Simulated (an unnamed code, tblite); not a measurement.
**The cluster Mo₃N₃: one state, many levels**

How do method and basis change the picture of the cluster Mo₃N₃ (doublet)?

Method: as each input shows; program: unnamed code, Gaussian basis.

Levels to be run: GFN1-xTB, GFN2-xTB, PBE-D4/def2-TZVP, r2SCAN-D4/def2-TZVP, PBE-QIDH/def2-TZVP, LDA/def2-TZVP, PBE-D4/def2-SVP, PBE0-D4/def2-SVP, PBE0-D4/def2-TZVPD, PBE-D4/def2-TZVPD, r2SCAN-D4/def2-TZVPD, MP2/def2-TZVP, RPA/def2-TZVP.

5 further runs of the same task are left out: 1 for a known fault of the program, 1 that didn't finish, 3 set aside as unsound or not needed. Runs told in other sessions of the task aren't counted.

**1. The structure**

The geometry is that of the doublet, from an earlier relaxation (PBE0-D4/def2-SVP). At that level it is the lowest of the isomers that a small search found.

6 atoms, charge 0, spin multiplicity 2.

Bond lengths: Mo1–N4 1.863 Å, Mo1–N6 1.870 Å, Mo2–N4 1.820 Å, Mo2–N5 1.820 Å, Mo3–N5 1.875 Å, Mo3–N6 1.833 Å. Angles: N4–Mo1–N6 137.0°, N4–Mo2–N5 121.1°, N5–Mo3–N6 128.7°, Mo1–N4–Mo2 95.5°, Mo2–N5–Mo3 110.1°, Mo1–N6–Mo3 92.9°.

Mo takes a core potential in the def2 sets. No spin-orbit coupling is included.

PBE0-D4/def2-TZVP was run before; its log isn't repeated, and its numbers join the tables.

**2. GFN1-xTB**

Tight binding, by tblite at 300 K electronic temperature and without a spin-polarisation term:

```python
tblite.interface.Calculator('GFN1-xTB', numbers, positions, charge=0, uhf=1).singlepoint()
```

Energy -428.6673 eV.

**3. GFN2-xTB**

Tight binding, by tblite at 300 K electronic temperature and without a spin-polarisation term:

```python
tblite.interface.Calculator('GFN2-xTB', numbers, positions, charge=0, uhf=1).singlepoint()
```

Energy -404.3200 eV.

**4. PBE-D4/def2-TZVP**

start.molden holds the orbitals of an earlier run on this state, given as this run's starting guess.

Input file in.yaml:

```yaml
crystal:
  periodic: [false, false, false]
  atoms:
    - {symbol: Mo, position_ang: [0.617985, -1.290138, -0.333135]}
    - {symbol: Mo, position_ang: [-1.738053, 0.068293, -0.154091]}
    - {symbol: Mo, position_ang: [1.001885, 1.359335, -0.133003]}
    - {symbol: N, position_ang: [-1.108989, -1.576834, 0.303434]}
    - {symbol: N, position_ang: [-0.815538, 1.578652, 0.270554]}
    - {symbol: N, position_ang: [2.042720, -0.139298, 0.046240]}
basis:
  gaussian: {orbitals: def2-TZVP, initial_orbitals: start.molden}
magnetization: {spin_polarized: true, initial_magnetization: 1}
hamiltonian: {xc: pbe, dispersion: d4}
scf: {omitted_lower_state_checks: [starts]}
output: {orbitals: {seedname: orbitals}}
```

Launch:

```
$ dft run in.yaml --threads 4 --pin off --events-out ev --progress --plain --max-ram 4787MiB
```

Standard output:

```text
Functional definition: PBE
  name "PBE"
  cite "Perdew, Burke & Ernzerhof, Phys. Rev. Lett. 77, 3865 (1996) doi:10.1103/PhysRevLett.77.3865"
  parent pbe
  parameter kappa = 0.804
  parameter beta = 0.06672455060314922
  exchange = pbe_x(kappa = kappa, mu = beta*pi^2/3)
  correlation = pbe_c(beta = beta)
these checks for a lower state are left out or cut short: starts
1389 factors; their error is unknown
mean field evaluation 1: about -10037.0053 eV, gradient 7.0e0 eV
mean field evaluation 2: about -10037.3580 eV, gradient 5.4e-1 eV
mean field evaluation 4: about -10037.3770 eV, gradient 2.2e-1 eV
mean field evaluation 8: about -10037.3792 eV, gradient 1.8e-5 eV
mean field evaluation 16: about -10037.3792 eV, gradient 6.4e-6 eV
mean field -10037.37921188 eV, -368.8668824565 hartree, gradient 3.6e-6 eV, S^2 3.168779; 0 other end points of the search recorded, 0 dependent functions left out
reference -10037.37926765 eV, -368.8668845060 hartree; 32, 31 occupied and 181, 182 virtual orbitals, 1389 factors
Total energy: -10037.81208577 eV, -368.8827902787 hartree
Checks for a lower state left out: starts
```

Run time: 9.5 s. Hardware: 4 threads of Arm Neoverse V1, shared host.

From the report: HOMO -4.23 eV, LUMO -3.79 eV (over both spins); ⟨S²⟩ 3.169 (pure: 0.75). Doubts: spin contamination.

**5. r2SCAN-D4/def2-TZVP**

Edit in.yaml of step 4 so:

```diff
@@ -12,3 +12,3 @@
 magnetization: {spin_polarized: true, initial_magnetization: 1}
-hamiltonian: {xc: pbe, dispersion: d4}
+hamiltonian: {xc: r2scan, dispersion: d4}
 scf: {omitted_lower_state_checks: [starts]}
```

Same command.

Standard output:

```text
Functional definition: r2SCAN
  name "r2SCAN"
  cite "Furness, Kaplan, Ning, Perdew & Sun, J. Phys. Chem. Lett. 11, 8208 (2020) doi:10.1021/acs.jpclett.0c02405"
  cite "Furness, Kaplan, Ning, Perdew & Sun, J. Phys. Chem. Lett. 11, 9248 (2020) doi:10.1021/acs.jpclett.0c03077"
  parent r2scan
  parameter k0 = 0.174
  parameter k1 = 0.065
  parameter a1 = 4.9479
  exchange = r2scan_x(k0 = k0, k1 = k1, a1 = a1)
  correlation = r2scan_c
these checks for a lower state are left out or cut short: starts
1389 factors; their error is unknown
mean field evaluation 1: about -10040.1034 eV, gradient 4.6e0 eV
mean field evaluation 2: about -10040.2425 eV, gradient 2.3e-1 eV
mean field evaluation 4: about -10040.2342 eV, gradient 4.6e-2 eV
mean field evaluation 8: about -10040.2343 eV, gradient 2.3e-5 eV
mean field evaluation 16: about -10040.2343 eV, gradient 5.7e-6 eV
mean field -10040.23430089 eV, -368.9718050426 hartree, gradient 5.7e-6 eV, S^2 3.592770; 0 other end points of the search recorded, 0 dependent functions left out
reference -10040.23433899 eV, -368.9718064426 hartree; 32, 31 occupied and 181, 182 virtual orbitals, 1389 factors
Total energy: -10040.32334558 eV, -368.9750773745 hartree
Checks for a lower state left out: starts
```

It took 47 s on 4 threads of Arm Neoverse V1, shared host; peak memory 0.82 GiB.

Report: HOMO -4.56 eV, LUMO -3.71 eV (over both spins); ⟨S²⟩ 3.593 (pure: 0.75). Doubts: spin contamination.

**6. PBE-QIDH/def2-TZVP**

Edit in.yaml of step 5 so:

```diff
@@ -12,4 +12,3 @@
 magnetization: {spin_polarized: true, initial_magnetization: 1}
-hamiltonian: {xc: r2scan, dispersion: d4}
+hamiltonian: {xc: {name: PBE-QIDH}}
 scf: {omitted_lower_state_checks: [starts]}
-output: {orbitals: {seedname: orbitals}}
```

The command is unchanged.

Standard output:

```text
Functional definition: PBE-QIDH
  name "PBE-QIDH"
  cite "Brémond, Sancho-García, Pérez-Jiménez & Adamo, J. Chem. Phys. 141, 031101 (2014) doi:10.1063/1.4890314"
  cite "Perdew, Burke & Ernzerhof, Phys. Rev. Lett. 77, 3865 (1996) doi:10.1103/PhysRevLett.77.3865"
  parameter a = 3^(-1/3)
  parameter c = 1/3
  exchange = (1 - a)*pbe_x + a*exact_x
  correlation = (1 - c)*pbe_c + c*(mp2_os + mp2_ss)
these checks for a lower state are left out or cut short: starts
1686 factors; integrals over basis functions are off by at most 6.0e-4 eV
mean field evaluation 1: about -10002.6830 eV, gradient 1.1e1 eV
mean field evaluation 2: about -10003.6234 eV, gradient 1.3e0 eV
mean field evaluation 4: about -10004.2827 eV, gradient 2.9e-1 eV
mean field evaluation 8: about -10004.2887 eV, gradient 2.4e-2 eV
mean field -10004.28876553 eV, -367.6508309826 hartree, gradient 3.2e-6 eV, S^2 4.177081; 0 other end points of the search recorded, 0 dependent functions left out
3 core orbitals not correlated: weight in the atoms' cores, before any rotation towards them, 1.000 or more for the frozen orbitals, at most 0.000 for the correlated occupied ones
reference -10004.28878422 eV, -367.6508316696 hartree; 29, 28 occupied and 181, 182 virtual orbitals, 1686 factors
second order -59.92496731 eV of doubles, -0.00000000 eV of singles
Total energy: -10024.26377332 eV, -368.3848989796 hartree
Checks for a lower state left out: starts
```

It took 29 s on 4 threads of Arm Neoverse V1, shared host; peak memory 0.89 GiB.

From the report: ⟨S²⟩ 4.177 (pure: 0.75). Doubts: spin contamination.

**7. LDA/def2-TZVP**

Edit in.yaml of step 6 so:

```diff
@@ -12,3 +12,4 @@
 magnetization: {spin_polarized: true, initial_magnetization: 1}
-hamiltonian: {xc: {name: PBE-QIDH}}
+hamiltonian: {xc: lda}
 scf: {omitted_lower_state_checks: [starts]}
+output: {orbitals: {seedname: orbitals}}
```

Same command.

Standard output:

```text
Functional definition: SPW92
  name "SPW92"
  cite "Dirac, Proc. Camb. Phil. Soc. 26, 376 (1930) doi:10.1017/S0305004100016108"
  cite "Slater, Phys. Rev. 81, 385 (1951) doi:10.1103/PhysRev.81.385"
  cite "Perdew & Wang, Phys. Rev. B 45, 13244 (1992) doi:10.1103/PhysRevB.45.13244"
  exchange = slater_x
  correlation = pw_c
these checks for a lower state are left out or cut short: starts
1389 factors; their error is unknown
mean field evaluation 1: about -9994.0862 eV, gradient 2.5e1 eV
mean field evaluation 2: about -9994.7364 eV, gradient 1.3e0 eV
mean field evaluation 4: about -9994.9354 eV, gradient 2.3e-1 eV
mean field evaluation 8: about -9994.9312 eV, gradient 3.5e-2 eV
mean field evaluation 16: about -9994.9313 eV, gradient 1.3e-4 eV
mean field -9994.93125562 eV, -367.3069488362 hartree, gradient 8.8e-6 eV, S^2 2.782717; 0 other end points of the search recorded, 0 dependent functions left out
reference -9994.93130544 eV, -367.3069506670 hartree; 32, 31 occupied and 181, 182 virtual orbitals, 1389 factors
Total energy: -9994.93130544 eV, -367.3069506670 hartree
Checks for a lower state left out: starts
```

Wall time 10 s (4 threads of Arm Neoverse V1, shared host); peak memory 0.67 GiB.

HOMO -4.33 eV, LUMO -4.21 eV (over both spins); ⟨S²⟩ 2.783 (pure: 0.75). Doubts: spin contamination.

**8. PBE-D4/def2-SVP**

Edit in.yaml of step 7 so:

```diff
@@ -10,5 +10,5 @@
 basis:
-  gaussian: {orbitals: def2-TZVP, initial_orbitals: start.molden}
+  gaussian: {orbitals: def2-SVP, initial_orbitals: start.molden}
 magnetization: {spin_polarized: true, initial_magnetization: 1}
-hamiltonian: {xc: lda}
+hamiltonian: {xc: pbe, dispersion: d4}
 scf: {omitted_lower_state_checks: [starts]}
```

The command is unchanged.

Standard output:

```text
Functional definition: PBE
  name "PBE"
  cite "Perdew, Burke & Ernzerhof, Phys. Rev. Lett. 77, 3865 (1996) doi:10.1103/PhysRevLett.77.3865"
  parent pbe
  parameter kappa = 0.804
  parameter beta = 0.06672455060314922
  exchange = pbe_x(kappa = kappa, mu = beta*pi^2/3)
  correlation = pbe_c(beta = beta)
these checks for a lower state are left out or cut short: starts
1425 factors; their error is unknown
mean field evaluation 1: about -10029.9255 eV, gradient 8.8e0 eV
mean field evaluation 2: about -10030.3706 eV, gradient 6.3e-1 eV
mean field evaluation 4: about -10030.3522 eV, gradient 2.8e-1 eV
mean field evaluation 8: about -10030.3555 eV, gradient 5.4e-5 eV
mean field evaluation 16: about -10030.3555 eV, gradient 2.1e-6 eV
mean field -10030.35550419 eV, -368.6087659598 hartree, gradient 2.6e-6 eV, S^2 3.156088; 0 other end points of the search recorded, 0 dependent functions left out
reference -10030.35555115 eV, -368.6087676854 hartree; 32, 31 occupied and 103, 104 virtual orbitals, 1425 factors
Total energy: -10030.78836927 eV, -368.6246734580 hartree
Checks for a lower state left out: starts
```

Wall time 6.5 s (4 threads of Arm Neoverse V1, shared host).

From the report: HOMO -4.26 eV, LUMO -3.84 eV (over both spins); ⟨S²⟩ 3.156 (pure: 0.75). Doubts: spin contamination.

**9. PBE0-D4/def2-SVP**

Edit in.yaml of step 8 so:

```diff
@@ -12,3 +12,3 @@
 magnetization: {spin_polarized: true, initial_magnetization: 1}
-hamiltonian: {xc: pbe, dispersion: d4}
+hamiltonian: {xc: pbe0, dispersion: d4}
 scf: {omitted_lower_state_checks: [starts]}
```

Same command.

Standard output:

```text
Functional definition: PBE0
  name "PBE0"
  cite "Adamo & Barone, J. Chem. Phys. 110, 6158 (1999) doi:10.1063/1.478522"
  cite "Perdew, Burke & Ernzerhof, Phys. Rev. Lett. 77, 3865 (1996) doi:10.1103/PhysRevLett.77.3865"
  parent pbe
  parameter a = 0.25
  parameter kappa = 0.804
  parameter beta = 0.06672455060314922
  exchange = (1 - a)*pbe_x(kappa = kappa, mu = beta*pi^2/3) + a*exact_x
  correlation = pbe_c(beta = beta)
these checks for a lower state are left out or cut short: starts
1405 factors; integrals over basis functions are off by at most 1.1e-3 eV
mean field evaluation 1: about -10025.0659 eV, gradient 8.1e0 eV
mean field evaluation 2: about -10025.2056 eV, gradient 1.4e-1 eV
mean field evaluation 4: about -10025.4780 eV, gradient 6.3e-3 eV
mean field evaluation 8: about -10025.4780 eV, gradient 1.8e-5 eV
mean field -10025.47796508 eV, -368.4295197038 hartree, gradient 4.0e-6 eV, S^2 3.630709; 0 other end points of the search recorded, 0 dependent functions left out
reference -10025.47800162 eV, -368.4295210463 hartree; 32, 31 occupied and 103, 104 virtual orbitals, 1405 factors
Total energy: -10025.84736237 eV, -368.4430948037 hartree
Checks for a lower state left out: starts
```

Wall time 11 s (4 threads of Arm Neoverse V1, shared host).

Report: HOMO -5.37 eV, LUMO -2.96 eV (over both spins); ⟨S²⟩ 3.631 (pure: 0.75). Doubts: spin contamination.

[end of part 1 of 2]
